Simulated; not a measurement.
# CaPb: elastic constants

Aim: the elastic tensor from the stress of slightly strained cells, and the moduli that follow. Runs: cell and atoms relaxed (PAW); reference run (PAW); ions clamped (PAW); cell relaxed at 10 GPa (PAW); at 10 GPa (PAW); strain amplitude 0.0002 (PAW).

Program: an electronic-structure code. Level of theory: DFT r²SCAN, frozen-core PAW, scalar-relativistic unless said. These are calculated values, not measurements.

**1. The structure to begin with**

Symmetry: P4/mmm, No. 123, tetragonal system. Conventional cell: a = 3.567 Å, b = 3.567 Å, c = 4.628 Å, α = 90.00°, β = 90.00°, γ = 90.00°. Ca (site symmetry 4/mmm) has 8 Pb at 3.42 Å and 4 Ca at 3.57 Å as nearest neighbours. Pb (site symmetry 4/mmm) has 8 Ca at 3.42 Å and 4 Pb at 3.57 Å as nearest neighbours.

As a file:

```
CELL_PARAMETERS angstrom
3.56664 0.00000 0.00000
0.00000 3.56664 0.00000
0.00000 0.00000 4.62751
ATOMIC_POSITIONS crystal
Ca 0.00000 0.00000 0.00000
Pb 0.50000 0.50000 0.50000
```

Cartesian axes are those of the input's lattice vectors. The structure goes back to a database entry.

**2. Cell and atoms relaxed, PAW**

input.yaml reads:

```yaml
crystal:
  lattice:
    - [3.5666355947, 0.0, 0.0]
    - [0.0, 3.5666355947, 0.0]
    - [0.0, 0.0, 4.62751189]
  atoms:
    - { symbol: Ca, position: [0.0, 0.0, 0.0] }
    - { symbol: Pb, position: [0.5, 0.5, 0.5] }
kpoints:
  mp_grid: { grid: [12, 12, 10] }
scf:
  occupations: { method: fermi_dirac, width: 0.08 }
hamiltonian:
  xc: r2scan
  pseudopotentials: { kind: paw }
relax:
  f_tol: 0.002
  max_steps: 80
  cell: {}
output:
  forces: true
  stress: true
  write_density: true
  write_potential: true
  elf: true
  volumetric_format: npy
```

Run with:

```sh
dft run input.yaml --threads 1 --pin off --max-ram 2560MiB --backend cpu --events-out ev --progress --plain --runs-dir out
```

Standard output (excerpt; [...] marks lines left out):

```text
[...]
Pseudopotentials: kind: paw
Pseudopotential: Ca, paw, valence charge 10, recommended cutoff 500 eV (meta_gga), Ca.paw
Pseudopotential: Pb, paw, valence charge 14, recommended cutoff 500 eV (meta_gga), Pb.paw
Functional definition: r2SCAN
[...]
Crystal: 2 atoms, lattice volume = 58.866 Å³
Basis set: ecut = 500 eV, 1513 PW (Γ), exchange–correlation on 108×108×144 points (64 copies of the dense FFT grid, shifted against one another)
Bands: 16, of which v1, the nominal top of the filled ones, is band 12 counted from 1 (11 counted from 0)
Symmetry: 16 space group operations
Space group: P4/mmm (ITA 123), of the structure as read, at distance tolerance 3.9e-5 Å
k-points: 168 of 1440
[...]
--- Band table (eV; the first three rows and the last of 168) ---
  k-point 0: bands = ["-33.9080", "-14.0174", "-13.9763", "-13.9763", "-7.8342", "-7.6442", "-7.5895", "-7.5722", "-7.5722", "-0.9596", "8.7082", "9.7670", "10.9858", "13.0149", "13.0149", "13.6250"]
[...]
--- Relaxed structure (2 steps of the walk, 2 accepted, 1 SCFs on fresh bases) ---
  F+E_penalty+E_count = -13743.85398454 eV   max|allowed force component| = 1.890e-29 eV/Å   (the final SCF, on the basis selected at the relaxed cell)
  cell:  # Å, volume = 58.7694 Å³
    - [3.5672391263050107, -1.1036318744670654e-35, 0.0]
    - [-1.1036318744670654e-35, 3.5672391263050107, 0.0]
    - [0.0, 0.0, 4.618352922734577]
  atoms:
    - { symbol: Ca, position: [-6.327949950739586e-36, -4.218633300493058e-37, 0.0] }
    - { symbol: Pb, position: [0.5, 0.5, 0.49999999999999994] }
```

It took 40 s on 1 thread of Intel Xeon Platinum 8488C (Sapphire Rapids), shared host; peak memory 0.64 GiB.

Step by step:

| step | energy from step 1 (eV/cell) | largest force component (eV/Å) | pressure (GPa) | volume (Å³) |
| --- | --- | --- | --- | --- |
| 1 | 0.0000 | 0.0000 | -0.06 | 58.87 |
| 2 | -0.0001 | 0.0000 | 0.01 | 58.77 |
| 3 | 0.0000 | 0.0000 | 0.01 | 58.77 |

Step 1 is the start. Step 3 repeats the geometry before on a plane-wave basis chosen anew for that cell, so the energy can jump there without any move; the table keeps such jumps.

| input's cell | before | after | change |
| --- | --- | --- | --- |
| a (Å) | 3.567 | 3.567 | +0.0 % |
| b (Å) | 3.567 | 3.567 | +0.0 % |
| c (Å) | 4.628 | 4.618 | -0.2 % |
| volume (Å³/atom) | 29.43 | 29.38 | -0.2 % |

**3. Reference run, PAW**

input.yaml reads:

```yaml
crystal:
  lattice:
    - [3.56723912631, 0.0, 0.0]
    - [0.0, 3.56723912631, 0.0]
    - [0.0, 0.0, 4.61835292273]
  atoms:
    - { symbol: Ca, position: [0.0, 0.0, 0.0] }
    - { symbol: Pb, position: [0.5, 0.5, 0.5] }
kpoints:
  mp_grid: { grid: [12, 12, 10] }
scf:
  occupations: { method: fermi_dirac, width: 0.08 }
hamiltonian:
  xc: r2scan
  pseudopotentials: { kind: paw }
elastic:
  mode: relaxed_ion
  stencil: two_point
  amplitude: 0.003
```

Run with:

```sh
dft run input.yaml --threads 1 --pin off --max-ram 2560MiB --backend cpu --events-out ev --progress --plain --runs-dir out
```

Standard output:

```text
Engine: dft
[... 4 set-up lines as earlier in the session ...]
  parameter k0 = 0.174
  parameter k1 = 0.065
  parameter a1 = 4.9479
  exchange = r2scan_x(k0 = k0, k1 = k1, a1 = a1)
  correlation = r2scan_c
Crystal: 2 atoms, lattice volume = 58.769 Å³
Basis set: ecut = 500 eV, 1513 PW (Γ), exchange–correlation on 108×108×144 points (64 copies of the dense FFT grid, shifted against one another)
Bands: 16, of which v1, the nominal top of the filled ones, is band 12 counted from 1 (11 counted from 0)
[... 2 set-up lines as earlier in the session ...]
k-points: 168 of 1440
Non-local potential: Ca, projectors of the file, l = 0: 3, l = 1: 2, l = 2: 2
Non-local potential: Pb, projectors of the file, l = 0: 2, l = 1: 2, l = 2: 2, l = 3: 2
PAW form: soft (Blöchl's): semilocal exchange-correlation on the pseudo side does not see the compensation charge
PAW frozen core: Ca, regenerated for the run's functional (the file was generated under x = pbe(κ = 0.804, μ = 0.2195149727645171), c = pbe(β = 0.06672455060314922))
PAW frozen core: Pb, regenerated for the run's functional (the file was generated under x = pbe(κ = 0.804, μ = 0.2195149727645171), c = pbe(β = 0.06672455060314922))
PAW one-centre angular grid: Ca, 302 points (default); XC on 160 Gauss nodes
PAW one-centre angular grid: Pb, 590 points (default); XC on 160 Gauss nodes
Initial density: superposition of atomic densities (neutral atoms: chi_scale 0, normalization atom), corrected by the library's trained network
Initial wavefunctions: pseudopotential atomic-orbital guess
Functional: x = r2scan, c = r2scan; τ floored in thin density (d = 2e-4 eV/Å³)
SCF iter   1: F=—  HF=-13743.807688 eV  |F-HF|=—  |Δ(HF+E_count)|=         —  Δρ=7.44e-3  dr2=4.64e-2  dr2_τ=8.56e-3  ethr=1.77e-3  ⟨swp⟩=7.9  Hψ=17534  notcnv=0
preconditioner: auto → Kerker (q_TF=auto, 2.350 Å⁻¹)  [metal: Δε(μ)=0.107 eV  Ē_g=15.159 eV  σ=0.080 eV  W_gap=0.31  n_scr=14 (ndim 8)  ℏωp=19.4 eV  f_vac=0.000  D(μ)=0.52/eV (n_scr^D=0)]
SCF iter   2: F=—  HF=-13743.858320 eV  |F-HF|=—  |Δ(HF+E_count)|=   5.06e-2  Δρ=4.26e-3  dr2=2.08e-2  dr2_τ=1.81e-4  ethr=1.93e-4  ⟨swp⟩=2.0  Hψ=5257  notcnv=0
SCF iter   3: F=—  HF=-13743.853973 eV  |F-HF|=—  |Δ(HF+E_count)|=   4.35e-3  Δρ=1.10e-3  dr2=1.81e-3  dr2_τ=6.82e-5  ethr=8.68e-5  ⟨swp⟩=2.9  Hψ=5104  notcnv=0
SCF iter   4: F=—  HF=-13743.853956 eV  |F-HF|=—  |Δ(HF+E_count)|=   1.74e-5  Δρ=3.42e-4  dr2=9.15e-5  dr2_τ=2.46e-6  ethr=7.55e-6  ⟨swp⟩=2.3  Hψ=3467  notcnv=0
SCF iter   5: F=—  HF=-13743.853980 eV  |F-HF|=—  |Δ(HF+E_count)|=   2.40e-5  Δρ=9.74e-5  dr2=6.57e-6  dr2_τ=2.40e-7  ethr=3.81e-7  ⟨swp⟩=2.8  Hψ=4648  notcnv=0
SCF iter   6: F=—  HF=-13743.853981 eV  |F-HF|=—  |Δ(HF+E_count)|=   1.03e-6  Δρ=2.62e-5  dr2=3.17e-7  dr2_τ=3.08e-8  ethr=2.74e-8  ⟨swp⟩=2.0  Hψ=3210  notcnv=0
SCF iter   7: F=—  HF=-13743.853984 eV  |F-HF|=—  |Δ(HF+E_count)|=   3.54e-6  Δρ=8.57e-6  dr2=4.75e-8  dr2_τ=1.83e-9  ethr=1.32e-9  ⟨swp⟩=2.6  Hψ=4591  notcnv=0
SCF iter   8: F=—  HF=-13743.853985 eV  |F-HF|=—  |Δ(HF+E_count)|=   4.10e-8  Δρ=1.54e-6  dr2=2.54e-9  dr2_τ=3.38e-11  ethr=1.98e-10  ⟨swp⟩=3.0  Hψ=4651  notcnv=0
SCF iter   9: F=—  HF=-13743.853985 eV  |F-HF|=—  |Δ(HF+E_count)|=   1.83e-9  Δρ=5.03e-7  dr2=4.08e-10  dr2_τ=4.92e-12  ethr=1.06e-11  ⟨swp⟩=3.0  Hψ=4829  notcnv=0
SCF iter  10: F=—  HF=-13743.853985 eV  |F-HF|=—  |Δ(HF+E_count)|=  6.73e-11  Δρ=2.08e-7  dr2=3.13e-11  dr2_τ=1.97e-12  ethr=1.70e-12  ⟨swp⟩=3.0  Hψ=4709  notcnv=0
[... 2 lines left out ...]
the search or the solves at the SCF's close seem to have found levels that the self-consistency loop had missed (the run counts 3). By its estimate they hold under 1e-12 electrons; where the run keeps them, the occupations were computed again with them
SCF 1 converged in 12 iterations: F = -13743.853985 eV  dr2 = 8.73e-14
Initial density: handed on by an earlier stage of this run
Initial wavefunctions: those handed on with the density
[... 2 lines left out ...]
preconditioner: auto → Kerker (q_TF=auto, 2.350 Å⁻¹)  [metal: Δε(μ)=0.042 eV  Ē_g=14.856 eV  σ=0.080 eV  W_gap=0.13  n_scr=14 (ndim 8)  ℏωp=19.4 eV  f_vac=0.000  D(μ)=0.51/eV (n_scr^D=0)]
[... 1 line left out ...]
SCF 2 converged in 2 iterations: F = -13743.853985 eV  dr2 = 4.42e-14
Crystal: 2 atoms, lattice volume = 58.593 Å³
Symmetry: 8 space group operations
k-points: 294 of 1440
[... 2 lines left out ...]
preconditioner: auto → Kerker (q_TF=auto, 2.351 Å⁻¹)  [metal: Δε(μ)=0.020 eV  Ē_g=14.862 eV  σ=0.080 eV  W_gap=0.06  n_scr=14 (ndim 8)  ℏωp=19.4 eV  f_vac=0.000  D(μ)=0.50/eV (n_scr^D=0)]
[... 9 lines left out ...]
SCF 3 converged in 10 iterations: F = -13743.853836 eV  dr2 = 9.26e-14
Crystal: 2 atoms, lattice volume = 58.946 Å³
Basis set: ecut = 500 eV, 1529 PW (Γ), exchange–correlation on 108×108×144 points (64 copies of the dense FFT grid, shifted against one another)
[... 2 lines left out ...]
preconditioner: auto → Kerker (q_TF=auto, 2.349 Å⁻¹)  [metal: Δε(μ)=0.045 eV  Ē_g=14.849 eV  σ=0.080 eV  W_gap=0.14  n_scr=14 (ndim 8)  ℏωp=19.3 eV  f_vac=0.000  D(μ)=0.52/eV (n_scr^D=0)]
[... 6 lines left out ...]
SCF 4 converged in 7 iterations: F = -13743.853853 eV  dr2 = 9.20e-14
Basis set: ecut = 500 eV, 1489 PW (Γ), exchange–correlation on 108×108×144 points (64 copies of the dense FFT grid, shifted against one another)
[... 2 lines left out ...]
preconditioner: auto → Kerker (q_TF=auto, 2.351 Å⁻¹)  [metal: Δε(μ)=0.062 eV  Ē_g=14.859 eV  σ=0.080 eV  W_gap=0.19  n_scr=14 (ndim 8)  ℏωp=19.4 eV  f_vac=0.000  D(μ)=0.52/eV (n_scr^D=0)]
[... 9 lines left out ...]
SCF 5 converged in 10 iterations: F = -13743.853812 eV  dr2 = 2.30e-14
[... 2 lines left out ...]
preconditioner: auto → Kerker (q_TF=auto, 2.349 Å⁻¹)  [metal: Δε(μ)=0.020 eV  Ē_g=14.846 eV  σ=0.080 eV  W_gap=0.06  n_scr=14 (ndim 8)  ℏωp=19.3 eV  f_vac=0.000  D(μ)=0.50/eV (n_scr^D=0)]
[... 6 lines left out ...]
SCF 6 converged in 7 iterations: F = -13743.853858 eV  dr2 = 4.17e-14
Symmetry: 4 space group operations
k-points: 434 of 1440
[... 2 lines left out ...]
preconditioner: auto → Kerker (q_TF=auto, 2.350 Å⁻¹)  [metal: Δε(μ)=0.037 eV  Ē_g=14.856 eV  σ=0.080 eV  W_gap=0.12  n_scr=14 (ndim 8)  ℏωp=19.4 eV  f_vac=0.000  D(μ)=0.51/eV (n_scr^D=0)]
[... 8 lines left out ...]
SCF 7 converged in 9 iterations: F = -13743.853952 eV  dr2 = 5.56e-14
[... 2 lines left out ...]
preconditioner: auto → Kerker (q_TF=auto, 2.350 Å⁻¹)  [metal: Δε(μ)=0.038 eV  Ē_g=14.856 eV  σ=0.080 eV  W_gap=0.12  n_scr=14 (ndim 8)  ℏωp=19.4 eV  f_vac=0.000  D(μ)=0.51/eV (n_scr^D=0)]
[... 5 lines left out ...]
SCF 8 converged in 6 iterations: F = -13743.853952 eV  dr2 = 2.81e-14
k-points: 258 of 1440
[... 2 lines left out ...]
preconditioner: auto → Kerker (q_TF=auto, 2.350 Å⁻¹)  [metal: Δε(μ)=0.018 eV  Ē_g=14.861 eV  σ=0.080 eV  W_gap=0.06  n_scr=14 (ndim 8)  ℏωp=19.4 eV  f_vac=0.000  D(μ)=0.51/eV (n_scr^D=0)]
[... 7 lines left out ...]
SCF iter   9: F=—  HF=-13743.853957 eV  |F-HF|=—  |Δ(HF+E_count)|=  5.46e-12  Δρ=3.12e-8  dr2=5.71e-13  dr2_τ=2.87e-14  ethr=7.96e-14 (applied; sched 1.00e-12)  ⟨swp⟩=2.0  Hψ=6062  notcnv=0
SCF iter  10: F=-13743.853957 eV  HF=-13743.853957 eV  |F-HF|=1.27e-11  |Δ(HF+E_count)|=  1.82e-12  Δρ=1.87e-9  dr2=1.64e-15  dr2_τ=1.16e-16  ethr=1.00e-12  ⟨swp⟩=4.7  Hψ=14716  notcnv=0
SCF 9 converged in 10 iterations: F = -13743.853957 eV  dr2 = 1.64e-15
iter 1 solved again at ethr=3.50e-12 eV; its pass at ethr=3.10e-3 eV (dr2=8.40e-10 eV) is discarded
SCF iter   1: F=—  HF=-13743.853957 eV  |F-HF|=—  |Δ(HF+E_count)|=         —  Δρ=1.70e-6  dr2=7.80e-10  dr2_τ=8.06e-10  ethr=3.50e-12  ⟨swp⟩=3.0  Hψ=31228  notcnv=0
preconditioner: auto → Kerker (q_TF=auto, 2.350 Å⁻¹)  [metal: Δε(μ)=0.017 eV  Ē_g=14.861 eV  σ=0.080 eV  W_gap=0.05  n_scr=14 (ndim 8)  ℏωp=19.4 eV  f_vac=0.000  D(μ)=0.51/eV (n_scr^D=0)]
SCF iter   2: F=—  HF=-13743.853957 eV  |F-HF|=—  |Δ(HF+E_count)|=   2.45e-8  Δρ=9.13e-7  dr2=2.89e-10  dr2_τ=9.27e-11  ethr=3.25e-12  ⟨swp⟩=2.0  Hψ=7298  notcnv=0
SCF iter   3: F=—  HF=-13743.853957 eV  |F-HF|=—  |Δ(HF+E_count)|=   7.05e-9  Δρ=2.57e-7  dr2=7.79e-11  dr2_τ=2.46e-12  ethr=1.20e-12  ⟨swp⟩=2.0  Hψ=5003  notcnv=0
SCF iter   4: F=—  HF=-13743.853957 eV  |F-HF|=—  |Δ(HF+E_count)|=  1.20e-10  Δρ=1.80e-7  dr2=2.12e-11  dr2_τ=2.80e-12  ethr=3.25e-13 (applied; sched 1.00e-12)  ⟨swp⟩=2.0  Hψ=4815  notcnv=0
SCF iter   5: F=—  HF=-13743.853957 eV  |F-HF|=—  |Δ(HF+E_count)|=  1.95e-10  Δρ=5.25e-8  dr2=3.68e-12  dr2_τ=6.61e-14  ethr=8.84e-14 (applied; sched 1.00e-12)  ⟨swp⟩=2.0  Hψ=4884  notcnv=0
SCF iter   6: F=—  HF=-13743.853957 eV  |F-HF|=—  |Δ(HF+E_count)|=  7.28e-12  Δρ=1.62e-8  dr2=3.10e-13  dr2_τ=7.75e-15  ethr=1.53e-14 (applied; sched 1.00e-12)  ⟨swp⟩=2.0  Hψ=4901  notcnv=0
SCF iter   7: F=-13743.853957 eV  HF=-13743.853957 eV  |F-HF|=5.46e-12  |Δ(HF+E_count)|=  1.82e-12  Δρ=5.02e-9  dr2=1.98e-14  dr2_τ=5.95e-16  ethr=1.00e-12  ⟨swp⟩=4.3  Hψ=14337  notcnv=0
SCF 10 converged in 7 iterations: F = -13743.853957 eV  dr2 = 1.98e-14
SCF converged after 2 iterations
Free energy (F): -13743.853985 eV
Harris-Foulkes:  -13743.853985 eV  (|F-HF|=5.46e-12)
Internal energy: -13743.842645 eV  (E = F + TS)
E sigma→0 (E₀):  -13743.848315 eV
Entropy (-TS):   -0.011340 eV (-5.670 meV/atom)
Fermi energy:    9.569600 eV
--- Per-component energies (eV) ---
  E_band       = -196.029602
  E_kinetic    = 568.796671
  E_local      = -1774.023845  (includes V_loc(G=0)·N_el)
  E_nonlocal   = 413.311993
  E_hartree    = 661.220609
  E_xc         = -344.064500
  E_vxc        = -338.387667  (∫ρ·V_xc dr)
  E_paw        = -11300.970613  (= ΣΔE_a)
  E_vpaw       = -410.694862  (= ΣTr[D̂ρ^β])
  E_aug_tail   = 0.000015  (compensation charges beyond the density's cutoff)
  E_vtau       = 22.526876  (kinetic-family band-sum trace: ∫τ·v_τ [+ j·A + Jᵃ·Aᵃ] dr)
  E_ewald      = -1968.857812
  E_core_change = 0.744837  (= ΣΔE_core)
  E_smearing   = -0.011340  (= −TS)
  E_closure    = 0.000000  (closes the sum)
  Σ components = -13743.853985   (vs F -13743.853985, Δ=0.00e0)
--- Forces (eV/Å), atoms counted from 1 ---
  atom   1  Ca     0.00000000     0.00000000     0.00000000
  atom   2  Pb     0.00000000     0.00000000     0.00000000
  max |Σ_I F_I| component: 1.01e-28 eV/Å
--- Stress (GPa, compression-positive) ---
        0.006652       0.000000       0.000000
        0.000000       0.006652       0.000000
        0.000000       0.000000       0.020580
  P = ⅓ Tr σ = 0.0113 GPa (0.113 kbar)
--- Band table (eV; the first three rows and the last of 168) ---
  k-point 0: bands = ["-33.9080", "-14.0174", "-13.9763", "-13.9763", "-7.8342", "-7.6442", "-7.5895", "-7.5722", "-7.5722", "-0.9596", "8.7082", "9.7670", "10.9858", "13.0149", "13.0149", "13.6250"]
  k-point 1: bands = ["-33.9080", "-14.0198", "-13.9764", "-13.9764", "-7.8340", "-7.6418", "-7.5895", "-7.5719", "-7.5719", "-0.9101", "7.9160", "10.5181", "10.9943", "12.6870", "12.6870", "14.0504"]
  k-point 2: bands = ["-33.9078", "-14.0258", "-13.9766", "-13.9766", "-7.8336", "-7.6356", "-7.5894", "-7.5713", "-7.5713", "-0.7733", "6.8557", "11.0171", "11.4227", "12.2711", "12.2711", "14.2728"]
  k-point 167: bands = ["-33.8778", "-14.1396", "-14.1396", "-13.9886", "-7.7534", "-7.6487", "-7.6487", "-7.4789", "-7.4585", "2.8603", "7.2062", "7.2062", "7.6976", "13.2255", "13.2528", "13.2528"]
--- Elastic constants: 4 strain directions × 2 members + reference (group order 16) ---
  dense FFT box of the reference and of every strained cell: 27×27×36
  strains applied: 11, 33, 23, 12; error gains: componentwise 1.00 (the most a stress slope's error grows in a printed constant), spectral 1.41 (1 for all six strains in a standard setting)
  C = ∂σ_k/∂η_j (tension-positive GPa; Voigt order 11 22 33 23 13 12):
        84.573      6.019     20.795      0.000      0.000     -0.000
         6.019     84.573     20.795      0.000      0.000     -0.000
        20.809     20.809     90.661      0.000      0.000     -0.000
         0.000      0.000      0.000     19.545      0.000      0.000
         0.000      0.000      0.000      0.000     19.545      0.000
        -0.000      0.000     -0.000      0.000      0.000     16.679
  reference stress σ⁰ (GPa):     -0.007     -0.007     -0.021     -0.000     -0.000     -0.000
  C* (energy form; C + prestress term) asymmetry max|C*_kj − C*_jk| = 7.499e-4 GPa — a small one proves nothing (zero by symmetry where the batch's group is 432, −43m or m−3m); a large one is finite-difference/SCF noise where every solve meets its electron count
  moduli (Voigt/Reuss/Hill, GPa): K = 39.45/38.94/39.19   G = 25.30/22.73/24.02   E = 59.83   ν = 0.246
  mechanically stable: yes (min eigenvalue of sym C = 16.68 GPa)
  strain η (Voigt 11):  stress-route row diagonal C_11 = 84.57 GPa, energy-path curvature d²(F+E_count+ΔE)/dδ²/Ω₀ = 84.58 GPa
         δ    σ_11 (GPa)             F (eV)   n_scf  n_hpsi   n_pw
    -3.000e-3      -0.2642      -13743.8538364      10  121629   1521   relax 0 steps, max|allowed force component| 9.86e-32 eV/Å
     3.000e-3       0.2432      -13743.8538535       7   91979   1529   relax 0 steps, max|allowed force component| 2.56e-29 eV/Å
  strain η (Voigt 33):  stress-route row diagonal C_33 = 90.66 GPa, energy-path curvature d²(F+E_count+ΔE)/dδ²/Ω₀ = 90.67 GPa
         δ    σ_33 (GPa)             F (eV)   n_scf  n_hpsi   n_pw
    -3.000e-3      -0.2934      -13743.8538118      10   67699   1514   relax 0 steps, max|allowed force component| 7.40e-31 eV/Å
     3.000e-3       0.2505      -13743.8538575       7   53207   1525   relax 0 steps, max|allowed force component| 2.54e-29 eV/Å
  strain η (Voigt 23):  stress-route row diagonal C_44 = 19.54 GPa, energy-path curvature d²(F+E_count+ΔE)/dδ²/Ω₀ = 19.55 GPa
         δ    σ_23 (GPa)             F (eV)   n_scf  n_hpsi   n_pw
    -3.000e-3      -0.0586      -13743.8539522       9  156927   1521   relax 0 steps, max|allowed force component| 7.80e-29 eV/Å
     3.000e-3       0.0586      -13743.8539522       6  131579   1521   relax 0 steps, max|allowed force component| 1.32e-29 eV/Å
  strain η (Voigt 12):  stress-route row diagonal C_66 = 16.68 GPa, energy-path curvature d²(F+E_count+ΔE)/dδ²/Ω₀ = 16.68 GPa
         δ    σ_12 (GPa)             F (eV)   n_scf  n_hpsi   n_pw
    -3.000e-3      -0.0500      -13743.8539569      10   96709   1525   relax 0 steps, max|allowed force component| 1.63e-29 eV/Å
     3.000e-3       0.0500      -13743.8539569       7   77146   1525   relax 0 steps, max|allowed force component| 1.29e-28 eV/Å
```

It took 3.4 min on 1 thread of Intel Xeon Platinum 8488C (Sapphire Rapids), shared host; peak memory 0.88 GiB.

C in GPa (Voigt order xx, yy, zz, yz, xz, xy):

```
84.6  6.0 20.8  0.0  0.0  0.0
 6.0 84.6 20.8  0.0  0.0  0.0
20.8 20.8 90.7  0.0  0.0  0.0
 0.0  0.0  0.0 19.5  0.0  0.0
 0.0  0.0  0.0  0.0 19.5  0.0
 0.0  0.0  0.0  0.0  0.0 16.7
```

(Continued in part 2 of 4.)
